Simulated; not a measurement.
# NiO2: energy against volume, part 3 of 4

The task, for NiO2: make a base run at the listed cell, then follow the energy without spin against volume, then follow energy and moments against volume.

DFT r2SCAN+U, scalar-relativistic, plane waves, PAW. Earlier steps stand in the parts before.

## Step 6: V/V0 = 1.2, start: ferromagnetic

input.yaml reads:

```yaml
crystal:
  lattice:
    - [2.5904427941, -1.4952137398, 0.0]
    - [2.5904427941, 1.4952137398, 0.0]
    - [-1.7080323714, 0.0, 4.8088594497]
  atoms:
    - { symbol: Ni, position: [0.0, 0.0, 0.0], spin: 2.0 }
    - { symbol: O, position: [0.738, 0.738, 0.231] }
    - { symbol: O, position: [0.262, 0.262, 0.769] }
basis:
  ecutwfc: 500
kpoints:
  mp_grid: { grid: [18, 18, 10] }
hamiltonian:
  xc: r2scan
  hubbard: { sites: [{ species: Ni, l: d, u_eff: 6.2 }] }
scf:
  occupations: { method: gaussian, width: 0.1 }
output:
  forces: true
  stress: true
  eigenvalues: true
  populations: true
magnetization:
  spin_polarized: true
```

Command:

```sh
$ dft run input.yaml --threads 1 --pin off --max-ram 2560MiB --backend cpu --events-out ev --progress --plain --runs-dir out
```

The program printed:

```text
Warning: RAYON_NUM_THREADS=1 ignored (pool sized by the plan → 1); use --threads N
Ni: projections on atomic orbitals take those of the free atom [Ne] 3s2 3p6 3d8 4s2, of charge +0.00 (hamiltonian.pseudopotentials.projection_atoms); the dataset's partial waves leave at most 1.6e-6 of an orbital's norm unspanned inside its sphere
O: projections on atomic orbitals take those of the free atom [He] 2s2 2p4, of charge +0.00 (hamiltonian.pseudopotentials.projection_atoms); the dataset's partial waves leave at most 1.9e-8 of an orbital's norm unspanned inside its sphere
Engine: dft, aarch64-unknown-linux-gnu
Pseudopotentials: kind: paw
Pseudopotential: Ni, paw, valence charge 18, recommended cutoff 500 eV (meta_gga), Ni.paw
Pseudopotential: O, paw, valence charge 6, recommended cutoff 500 eV (meta_gga), O.paw
Functional definition: r2SCAN
  parameter k0 = 0.174
  parameter k1 = 0.065
  parameter a1 = 4.9479
  exchange = r2scan_x(k0 = k0, k1 = k1, a1 = a1)
  correlation = r2scan_c
Crystal: 3 atoms, lattice volume = 37.252 Å³
Basis set: ecut = 500 eV, 969 PW (Γ), exchange–correlation on 96×96×160 points (64 copies of the dense FFT grid, shifted against one another)
Bands: 20, of which v1, the nominal top of the filled ones, is band 15 counted from 1 (14 counted from 0)
Symmetry: 4 space group operations
Space group: C2/m (ITA 12), of the structure as read, at distance tolerance 3.3e-5 Å
Magnetic group: BNS 12.58 (UNI 65), of the structure as read, at distance tolerance 3.3e-5 Å
k-points: 866 of 3240
Non-local potential: Ni, projectors of the file, l = 0: 3, l = 1: 2, l = 2: 3, l = 3: 1
Non-local potential: O, projectors of the file, l = 0: 2, l = 1: 2, l = 2: 1
PAW form: soft (Blöchl's): semilocal exchange-correlation on the pseudo side does not see the compensation charge
PAW frozen core: Ni, regenerated for the run's functional (the file was generated under x = pbe(κ = 0.804, μ = 0.2195149727645171), c = pbe(β = 0.06672455060314922))
PAW frozen core: O, regenerated for the run's functional (the file was generated under x = pbe(κ = 0.804, μ = 0.2195149727645171), c = pbe(β = 0.06672455060314922))
PAW one-centre angular grid: Ni, 590 points (default); XC on 160 Gauss nodes
PAW one-centre angular grid: O, 302 points (default); XC on 160 Gauss nodes
Initial density: superposition of atomic densities (chi_scale 0.1, normalization cell, long waves kept (reshape's long-wave potential 0.27 eV rms))
Starting moments: Σ|m| = 2 μB on 1 of 3 sites
Initial wavefunctions: pseudopotential atomic-orbital guess
Functional: x = r2scan, c = r2scan; τ floored in thin density (d = 2e-4 eV/Å³)
SCF iter   1: F=—  HF=-6981.593492 eV  |F-HF|=—  |Δ(HF+E_count)|=         —  Δρ=3.42e-1 (↑1.06e-1 ↓3.42e-1)  dr2=6.07e1  dr2_τ=2.06e-1  dr2_m=6.03e0  M=0.307 μB ∫|m|=0.335 μB  β_m=0.30  ethr=3.10e-3  ⟨swp⟩=4.5  Hψ=146019  notcnv=0
preconditioner: auto → Kerker (q_TF=auto, 2.632 Å⁻¹)  [metal: Δε(μ)=0.002 eV  Ē_g=15.017 eV  σ=0.100 eV  W_gap=0.01  n_scr=16 (ndim 8)  ℏωp=28.5 eV  f_vac=0.130  D(μ)=3.06/eV (n_scr^D=28)]
spin=Collinear: Kerker preconditioning applied to the charge; magnetization (m = ρ↑ − ρ↓) channel mixes plain (no charge-response kernel on spin).
SCF iter   2: F=—  HF=-6973.731850 eV  |F-HF|=—  |Δ(HF+E_count)|=    7.86e0  Δρ=6.36e-2 (↑6.36e-2 ↓5.42e-2)  dr2=1.23e0  dr2_τ=1.71e-1  dr2_m=3.15e-1  M=0.692 μB ∫|m|=1.310 μB  β_m=0.30  ethr=3.10e-3  ⟨swp⟩=4.1  Hψ=105054  notcnv=0  defer=418  κ⁻¹=1.0e0(r=1)
SCF iter   3: F=—  HF=-6974.290110 eV  |F-HF|=—  |Δ(HF+E_count)|=   5.58e-1  Δρ=6.57e-2 (↑4.28e-2 ↓6.57e-2)  dr2=1.53e0  dr2_τ=2.10e-2  dr2_m=7.16e-1  M=0.072 μB ∫|m|=1.429 μB  β_m=0.30  ethr=3.10e-3  ⟨swp⟩=2.9  Hψ=77635  notcnv=0  defer=894  κ⁻¹=6.5e-4(r=2)
SCF iter   4: F=—  HF=-6975.112663 eV  |F-HF|=—  |Δ(HF+E_count)|=   8.23e-1  Δρ=6.15e-2 (↑6.15e-2 ↓5.82e-2)  dr2=2.69e0  dr2_τ=3.33e-2  dr2_m=3.78e-1  M=0.017 μB ∫|m|=1.700 μB  β_m=1.00  ethr=3.10e-3  ⟨swp⟩=3.2  Hψ=70474  notcnv=0  defer=910  κ⁻¹=2.5e-4(r=3)
SCF iter   5: F=—  HF=-6975.464931 eV  |F-HF|=—  |Δ(HF+E_count)|=   3.52e-1  Δρ=2.26e-2 (↑1.47e-2 ↓2.26e-2)  dr2=9.50e-2  dr2_τ=1.05e-2  dr2_m=1.07e-1  M=-0.000 μB ∫|m|=2.049 μB  β_m=1.00  ethr=3.10e-3  ⟨swp⟩=2.6  Hψ=72974  notcnv=0  defer=1275  κ⁻¹=1.6e-4(r=4)
SCF iter   6: F=—  HF=-6975.770401 eV  |F-HF|=—  |Δ(HF+E_count)|=   3.05e-1  Δρ=2.35e-2 (↑8.32e-3 ↓2.35e-2)  dr2=2.89e-1  dr2_τ=2.67e-3  dr2_m=3.65e-2  M=-0.000 μB ∫|m|=2.275 μB  β_m=1.00  ethr=3.17e-4  ⟨swp⟩=2.1  Hψ=80196  notcnv=0  defer=1244  κ⁻¹=2.8e-5(r=5)
SCF iter   7: F=—  HF=-6975.911230 eV  |F-HF|=—  |Δ(HF+E_count)|=   1.41e-1  Δρ=1.37e-2 (↑5.46e-3 ↓1.37e-2)  dr2=4.48e-2  dr2_τ=9.54e-4  dr2_m=2.60e-2  M=-0.000 μB ∫|m|=2.460 μB  β_m=1.00  ethr=3.17e-4  ⟨swp⟩=2.3  Hψ=57656  notcnv=0  defer=1244  κ⁻¹=9.7e-6(r=6)
SCF iter   8: F=—  HF=-6976.042230 eV  |F-HF|=—  |Δ(HF+E_count)|=   1.31e-1  Δρ=1.20e-2 (↑1.20e-2 ↓4.77e-3)  dr2=1.75e-2  dr2_τ=6.09e-4  dr2_m=2.17e-2  M=-0.000 μB ∫|m|=2.619 μB  β_m=1.00  ethr=1.49e-4  ⟨swp⟩=2.2  Hψ=69333  notcnv=0  defer=1164  κ⁻¹=1.8e-6(r=7)
SCF iter   9: F=—  HF=-6976.139914 eV  |F-HF|=—  |Δ(HF+E_count)|=   9.77e-2  Δρ=6.49e-3 (↑6.40e-3 ↓6.49e-3)  dr2=2.88e-3  dr2_τ=4.35e-4  dr2_m=1.28e-2  M=-0.000 μB ∫|m|=2.746 μB  β_m=0.30  ethr=5.83e-5  ⟨swp⟩=2.4  Hψ=51303  notcnv=0  defer=1164
Mixer restart at iter 9: flushing history
spin-set hold released at iteration 9 (site moments contracting): the magnetisation degrees of freedom join the quasi-Newton model from the next iteration; the mixer history was flushed
SCF iter  10: F=—  HF=-6976.253788 eV  |F-HF|=—  |Δ(HF+E_count)|=   1.14e-1  Δρ=9.11e-3 (↑8.38e-3 ↓9.11e-3)  dr2=3.61e-3  dr2_τ=2.99e-4  dr2_m=2.46e-2  M=-0.000 μB ∫|m|=2.837 μB  β_m=0.30  ethr=9.61e-6  ⟨swp⟩=2.0  Hψ=62935  notcnv=0  defer=1164  κ⁻¹=1.0e0(r=1)
SCF iter  11: F=—  HF=-6976.363187 eV  |F-HF|=—  |Δ(HF+E_count)|=   1.09e-1  Δρ=1.04e-2 (↑9.95e-3 ↓1.04e-2)  dr2=3.43e-3  dr2_τ=3.35e-4  dr2_m=3.38e-2  M=-0.000 μB ∫|m|=2.954 μB  β_m=0.30  ethr=9.61e-6  ⟨swp⟩=2.0  Hψ=69216  notcnv=0  defer=1125  κ⁻¹=5.3e-2(r=2)
SCF iter  12: F=—  HF=-6976.472617 eV  |F-HF|=—  |Δ(HF+E_count)|=   1.09e-1  Δρ=4.38e-3 (↑4.38e-3 ↓4.34e-3)  dr2=1.16e-3  dr2_τ=1.23e-4  dr2_m=5.99e-3  M=-0.000 μB ∫|m|=3.185 μB  β_m=0.30  ethr=9.61e-6  ⟨swp⟩=2.4  Hψ=74619  notcnv=0  defer=1094  κ⁻¹=4.4e-3(r=3)
SCF iter  13: F=—  HF=-6976.483966 eV  |F-HF|=—  |Δ(HF+E_count)|=   1.13e-2  Δρ=1.48e-3 (↑1.48e-3 ↓9.32e-4)  dr2=5.09e-4  dr2_τ=8.47e-6  dr2_m=3.24e-4  M=-0.000 μB ∫|m|=3.274 μB  β_m=0.30  ethr=3.86e-6  ⟨swp⟩=2.2  Hψ=70676  notcnv=0  defer=1058  κ⁻¹=2.8e-3(r=4)
SCF iter  14: F=—  HF=-6976.484216 eV  |F-HF|=—  |Δ(HF+E_count)|=   2.50e-4  Δρ=1.06e-3 (↑1.06e-3 ↓6.96e-4)  dr2=2.93e-4  dr2_τ=4.50e-6  dr2_m=1.57e-4  M=-0.000 μB ∫|m|=3.274 μB  β_m=0.30  ethr=1.70e-6  ⟨swp⟩=1.8  Hψ=44488  notcnv=0  defer=1042  κ⁻¹=1.5e-3(r=5)
SCF iter  15: F=—  HF=-6976.484508 eV  |F-HF|=—  |Δ(HF+E_count)|=   2.91e-4  Δρ=4.27e-4 (↑3.91e-4 ↓4.27e-4)  dr2=5.39e-5  dr2_τ=1.36e-6  dr2_m=3.71e-5  M=-0.000 μB ∫|m|=3.286 μB  β_m=0.30  ethr=9.76e-7  ⟨swp⟩=2.0  Hψ=52641  notcnv=0  defer=1042  κ⁻¹=1.2e-4(r=6)
SCF iter  16: F=—  HF=-6976.484547 eV  |F-HF|=—  |Δ(HF+E_count)|=   3.95e-5  Δρ=4.20e-4 (↑1.58e-4 ↓4.20e-4)  dr2=2.84e-5  dr2_τ=6.76e-7  dr2_m=2.32e-5  M=-0.000 μB ∫|m|=3.279 μB  β_m=0.30  ethr=1.80e-7  ⟨swp⟩=2.0  Hψ=52230  notcnv=0  defer=1042  κ⁻¹=2.5e-5(r=7)
SCF iter  17: F=—  HF=-6976.484579 eV  |F-HF|=—  |Δ(HF+E_count)|=   3.20e-5  Δρ=1.52e-4 (↑9.13e-5 ↓1.52e-4)  dr2=5.37e-6  dr2_τ=1.32e-7  dr2_m=2.88e-6  M=-0.000 μB ∫|m|=3.283 μB  β_m=0.30  ethr=9.48e-8  ⟨swp⟩=2.0  Hψ=52624  notcnv=0  defer=1042  κ⁻¹=2.4e-5(r=8)
SCF iter  18: F=—  HF=-6976.484588 eV  |F-HF|=—  |Δ(HF+E_count)|=   9.37e-6  Δρ=1.17e-4 (↑5.69e-5 ↓1.17e-4)  dr2=1.51e-6  dr2_τ=7.87e-8  dr2_m=2.16e-6  M=-0.000 μB ∫|m|=3.283 μB  β_m=0.30  ethr=1.79e-8  ⟨swp⟩=2.1  Hψ=53104  notcnv=0  defer=1042  κ⁻¹=1.1e-5(r=8)
SCF iter  19: F=—  HF=-6976.484593 eV  |F-HF|=—  |Δ(HF+E_count)|=   4.44e-6  Δρ=4.62e-5 (↑2.70e-5 ↓4.62e-5)  dr2=4.19e-7  dr2_τ=8.56e-9  dr2_m=1.89e-7  M=-0.000 μB ∫|m|=3.282 μB  β_m=0.30  ethr=5.04e-9  ⟨swp⟩=2.0  Hψ=57088  notcnv=0  defer=1042  κ⁻¹=4.9e-7(r=8)
SCF iter  20: F=—  HF=-6976.484595 eV  |F-HF|=—  |Δ(HF+E_count)|=   1.74e-6  Δρ=2.22e-5 (↑2.22e-5 ↓2.20e-5)  dr2=2.35e-7  dr2_τ=3.27e-9  dr2_m=9.15e-8  M=-0.000 μB ∫|m|=3.282 μB  β_m=0.30  ethr=1.40e-9  ⟨swp⟩=2.0  Hψ=59554  notcnv=0  defer=1042  κ⁻¹=5.1e-7(r=8)
SCF iter  21: F=—  HF=-6976.484595 eV  |F-HF|=—  |Δ(HF+E_count)|=   1.60e-7  Δρ=1.41e-5 (↑1.24e-5 ↓1.41e-5)  dr2=1.59e-7  dr2_τ=1.37e-9  dr2_m=2.47e-8  M=-0.000 μB ∫|m|=3.282 μB  β_m=0.30  ethr=7.82e-10  ⟨swp⟩=2.7  Hψ=60142  notcnv=0  defer=1042  κ⁻¹=1.1e-5(r=8)
SCF iter  22: F=—  HF=-6976.484595 eV  |F-HF|=—  |Δ(HF+E_count)|=   9.11e-8  Δρ=1.06e-5 (↑1.06e-5 ↓8.24e-6)  dr2=5.10e-8  dr2_τ=3.17e-10  dr2_m=7.08e-9  M=-0.000 μB ∫|m|=3.282 μB  β_m=0.30  ethr=3.33e-10  ⟨swp⟩=6.6  Hψ=171871  notcnv=0  κ⁻¹=1.5e-6(r=8)
SCF iter  23: F=-6976.484595 eV  HF=-6976.484595 eV  |F-HF|=2.14e-8  |Δ(HF+E_count)|=   6.94e-8  Δρ=5.18e-6 (↑4.75e-6 ↓5.18e-6)  dr2=1.00e-8  dr2_τ=9.78e-11  dr2_m=3.17e-9  M=-0.000 μB ∫|m|=3.282 μB  ethr=1.70e-10  ⟨swp⟩=4.0  Hψ=111498  notcnv=0
SCF 1 converged in 23 iterations: F = -6976.484595 eV  dr2 = 1.00e-8
Symmetry: 2 space group operations
k-points: 1624 of 3240
Initial density: read from a saved state, or passed on in memory by an earlier SCF of this step, an earlier step, the calling program or the single point that the run made first
Starting moments: Σ|m| = 2 μB on 1 of 3 sites; this step starts from the density that it was given
Initial wavefunctions: those read from a saved state, or passed on in memory by an earlier step or the calling program
iter 1 solved again at ethr=3.33e-11 eV; its pass at ethr=3.33e-6 eV (dr2=1.00e-8 eV) is discarded
SCF iter   1: F=-6976.484595 eV  HF=-6976.484595 eV  |F-HF|=2.14e-8  |Δ(HF+E_count)|=         —  Δρ=5.18e-6 (↑4.75e-6 ↓5.18e-6)  dr2=1.00e-8  dr2_τ=9.78e-11  dr2_m=3.17e-9  M=-0.000 μB ∫|m|=3.282 μB  ethr=3.33e-11  ⟨swp⟩=1.0  Hψ=346696  notcnv=0
preconditioner: auto → none  [metal: Δε(μ)=0.008 eV  Ē_g=14.760 eV  σ=0.100 eV  W_gap=0.04  n_scr=16 (ndim 8)  ℏωp=28.5 eV  f_vac=0.183  D(μ)=0.79/eV (n_scr^D=2)]
SCF iter   2: F=-6976.484595 eV  HF=-6976.484595 eV  |F-HF|=7.87e-9  |Δ(HF+E_count)|=   4.04e-8  Δρ=4.40e-6 (↑3.43e-6 ↓4.40e-6)  dr2=8.20e-9  dr2_τ=1.11e-10  dr2_m=1.91e-9  M=-0.000 μB ∫|m|=3.282 μB  ethr=3.33e-11  ⟨swp⟩=1.0  Hψ=305242  notcnv=0
SCF 2 converged in 2 iterations: F = -6976.484595 eV  dr2 = 8.20e-9
this state was not tested for a lower state beside it, because the mixer in use, unlike msr1, does not test its closes by its own steps (another_mixer; see scf.mixing.algorithm and scf.lower_state_search)
SCF converged after 23 iterations
Magnetization: -0.0000 μB (15.0000 up, 15.0000 down)
Absolute magnetization: 3.2804 μB (∫|ρ↑−ρ↓|, with the PAW one-centre terms)
Spin contamination: 1.3458 ħ² per cell (⟨S²⟩ above its minimum at these occupations)
Per-site moments (μB) at R_I (Å): [(1.5210119805127793, 0.8426233634688185), (-0.7558324159948482, 0.8426233634688185), (-0.7558324159948483, 0.8426233634688185)]
Free energy (F): -6976.484595 eV
Harris-Foulkes:  -6976.484595 eV  (|F-HF|=2.14e-8)
Internal energy: -6976.480668 eV  (E = F + TS)
E sigma→0 (E₀):  -6976.482632 eV
Entropy (-TS):   -0.003927 eV (-1.309 meV/atom)
Fermi energy:    4.889269 eV
--- Per-component energies (eV) ---
  E_band       = -613.065050
  E_kinetic    = 612.298009
  E_local      = -5975.933333  (includes V_loc(G=0)·N_el)
  E_nonlocal   = 733.956179
  E_hartree    = 2478.534895
  E_xc         = -219.233279
  E_vxc        = -319.205055  (∫ρ·V_xc dr)
  E_hubbard    = 1.208319  (on-site DFT+U / exact-exchange correction)
  E_vhub       = -22.661665  (the Hubbard potential's part of the band-sum identity)
  E_paw        = -1957.398465  (= ΣΔE_a)
  E_vpaw       = -620.564988  (= ΣTr[D̂ρ^β])
  E_aug_tail   = 0.001883  (compensation charges beyond the density's cutoff)
  E_vtau       = 21.968402  (kinetic-family band-sum trace: ∫τ·v_τ [+ j·A + Jᵃ·Aᵃ] dr)
  E_ewald      = -2649.550928
  E_core_change = -0.363950  (= ΣΔE_core)
  E_smearing   = -0.003927  (= −TS)
  E_closure    = 0.000000  (closes the sum)
  Σ components = -6976.484595   (vs F -6976.484595, Δ=0.00e0)
--- Forces (eV/Å), atoms counted from 1 ---
  atom   1  Ni     0.00000000     0.00000000     0.00000000
  atom   2  O      0.10190340    -0.00000000    -1.90945064
  atom   3  O     -0.10190340     0.00000000     1.90945064
  max |Σ_I F_I| component: 1.39e-17 eV/Å
--- Stress (GPa, compression-positive) ---
      -11.185992      -0.000000       1.027033
       -0.000000     -10.861224      -0.000000
        1.025255      -0.000000     -20.732547
  P = ⅓ Tr σ = -14.2599 GPa (-142.599 kbar)
--- Band table (eV; the first three rows and the last of 1732) ---
  k-point 0 ↑: bands = ["-104.0895", "-62.9507", "-62.9463", "-62.9015", "-13.5191", "-12.0890", "-2.3990", "-2.3843", "-1.9286", "-1.0125", "-1.0123", "2.5919", "4.5891", "4.6844", "5.4730", "5.5381", "5.5861", "11.1745", "15.2211", "19.6058"]
  k-point 1 ↑: bands = ["-104.0895", "-62.9507", "-62.9463", "-62.9015", "-13.5049", "-12.1094", "-2.3984", "-2.3837", "-1.9062", "-1.0125", "-1.0124", "2.6255", "4.5797", "4.6773", "5.3535", "5.5443", "5.5944", "11.3133", "15.1783", "19.6393"]
  k-point 2 ↑: bands = ["-104.0895", "-62.9507", "-62.9463", "-62.9015", "-13.4659", "-12.1645", "-2.3971", "-2.3819", "-1.8472", "-1.0126", "-1.0124", "2.7281", "4.5559", "4.6591", "5.0387", "5.5596", "5.6155", "11.6835", "15.0432", "19.7448"]
  k-point 865 ↓: bands = ["-101.1535", "-60.1857", "-60.1804", "-60.0907", "-13.8820", "-13.8228", "-1.8091", "-0.3476", "0.0674", "0.4869", "1.5360", "1.9101", "2.1716", "2.1986", "2.2005", "9.2105", "9.3624", "15.9415", "16.1174", "18.8553"]
Occupation matrices written to <dir>
--- Löwdin populations: 3 sites ---
  site symbol       q [e]    m [muB]
     0     Ni     16.6181     1.6168
     1      O      6.6254    -0.8292
     2      O      6.6254    -0.8292
  spilling = 0.004372 (of n_electrons = 30.000000)
```

Wall time 7.3 min (1 thread of Arm Neoverse V2, shared host); peak memory 2.4 GiB.

Result: -2325.4942 eV/atom at zero smearing, pressure -14.26 GPa, largest force 1.912 eV/Å and no gap on the mesh. Site moments in spheres: Ni +1.52, O -0.76 (×2) μB; cell moment 0.00 μB. 

(Part 3 of 4 ends here.)
